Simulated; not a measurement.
**CN2O: a relaxation**

The task: find the equilibrium cell of CN2O.

Computed with an electronic-structure code (DFT PBE+D3(BJ), scalar-relativistic, plane waves, PAW, unless a step's input says otherwise).

### Step 1. Starting point

The structure is tetragonal, space group P-42_1m (No. 113). Conventional cell: a = 5.935 Å, b = 5.935 Å, c = 4.778 Å, α = 90.00°, β = 90.00°, γ = 90.00°. C (site symmetry 2mm) is surrounded by 1 O at 1.32 Å and 2 N at 1.32 Å. N (site symmetry m) is surrounded by 1 C at 1.32 Å. O (site symmetry 2mm) is surrounded by 1 C at 1.32 Å.

As a file:

```cif
data_structure
_symmetry_space_group_name_H-M 'P-42_1m'
_symmetry_Int_Tables_number 113
_cell_length_a 5.9352
_cell_length_b 5.9352
_cell_length_c 4.7780
_cell_angle_alpha 90.000
_cell_angle_beta 90.000
_cell_angle_gamma 90.000
_cell_volume 168.31
loop_
_atom_site_label
_atom_site_type_symbol
_atom_site_symmetry_multiplicity
_atom_site_Wyckoff_symbol
_atom_site_fract_x
_atom_site_fract_y
_atom_site_fract_z
_atom_site_occupancy
C1 C 2 c 0.00000 0.50000 0.31336 1
N1 N 4 e 0.85736 0.64264 0.19544 1
O1 O 2 c 0.00000 0.50000 0.58870 1
```

Source of the structure: the Materials Project (structure only).

### Step 2. Probe: one point at the start

The input, input.yaml:

```yaml
crystal:
  lattice:
    - [5.935164, 0.0, 0.0]
    - [0.0, 5.935164, 0.0]
    - [0.0, 0.0, 4.778045]
  atoms:
    - { symbol: C, position: [0.0, 0.5, 0.313356] }
    - { symbol: C, position: [0.5, 0.0, 0.686644] }
    - { symbol: "N", position: [0.857356, 0.642644, 0.195438], spin: 1.0 }
    - { symbol: "N", position: [0.642644, 0.142644, 0.804562], spin: 1.0 }
    - { symbol: "N", position: [0.142644, 0.357356, 0.195438], spin: 1.0 }
    - { symbol: "N", position: [0.357356, 0.857356, 0.804562], spin: 1.0 }
    - { symbol: O, position: [0.0, 0.5, 0.588705], spin: -1.0 }
    - { symbol: O, position: [0.5, 0.0, 0.411295], spin: -1.0 }
basis:
  ecutwfc: 420
kpoints:
  mp_grid: { grid: [4, 4, 4] }
hamiltonian:
  xc: pbe
  dispersion: d3bj
scf:
  occupations: { method: gaussian, width: 0.1 }
  lower_state_search: "off"
output:
  forces: true
  stress: true
  eigenvalues: true
  populations: true
magnetization:
  spin_polarized: true
```

Started as:

```
$ dft run input.yaml --threads 4 --pin off --max-ram 9216MiB --backend cpu --events-out ev --progress --plain --runs-dir out
```

What it wrote (excerpt; [...] marks lines left out):

```text
Warning: RAYON_NUM_THREADS=4 ignored (pool sized by the plan → 4); use --threads N
[...]
Pseudopotentials: kind: paw
Pseudopotential: C, paw, valence charge 4, recommended cutoff 420 eV (normal), C.paw
Pseudopotential: N, paw, valence charge 5, recommended cutoff 420 eV (normal), N.paw
Pseudopotential: O, paw, valence charge 6, recommended cutoff 420 eV (normal), O.paw
Functional definition: PBE
[...]
Crystal: 8 atoms, lattice volume = 168.312 Å³
Basis set: ecut = 420 eV, 3247 PW (Γ), exchange–correlation on 80×80×64 points (8 copies of the dense FFT grid, shifted against one another)
Bands: 31, of which v1, the nominal top of the filled ones, is band 20 counted from 1 (19 counted from 0)
Symmetry: 8 space group operations
[...]
  atom   6  N      0.12811239     0.12811239    -0.05148948
  atom   7  O      0.00000000    -0.00000000    -0.45833244
  atom   8  O      0.00000000     0.00000000     0.45833244
[...]
--- Stress (GPa, compression-positive) ---
       -0.691357       0.000000       0.000000
        0.000000      -0.691357      -0.000000
        0.000000      -0.000000      -1.550190
  P = ⅓ Tr σ = -0.9776 GPa (-9.776 kbar)
--- Band table (eV; the first three rows and the last of 36) ---
[...]
--- Löwdin populations: 8 sites ---
  site symbol       q [e]    m [muB]
     0      C      3.4786    -0.1418
     1      C      3.4786    -0.1418
     2      N      5.0089     1.2827
     3      N      5.0089     1.2827
     4      N      5.0089     1.2827
     5      N      5.0089     1.2827
     6      O      6.2396    -0.4386
     7      O      6.2396    -0.4386
  spilling = 0.013202 (of n_electrons = 40.000000)
```

Run time: 6.9 s. Hardware: 4 threads of Arm Neoverse V2, shared host; peak memory 0.49 GiB.

Per atom:

```
atom  moment in the atom's sphere (μB)  Löwdin electrons
  C1                             -0.04              3.48
  C2                             -0.04              3.48
  N3                              0.56              5.01
  N4                              0.56              5.01
  N5                              0.56              5.01
  N6                              0.56              5.01
  O7                             -0.24              6.24
  O8                             -0.24              6.24
```

The Löwdin counts miss 0.53 of the 40 electrons, which the atomic orbitals do not span, so they are no charges.

From the probe: pressure -1.0 GPa, largest force 0.46 eV/Å, gap on this mesh 0.35 eV. The gap decides the next run's mesh: 6×6×8 points and a smearing of 0.02 eV.

(Part 1 of 3 ends here.)
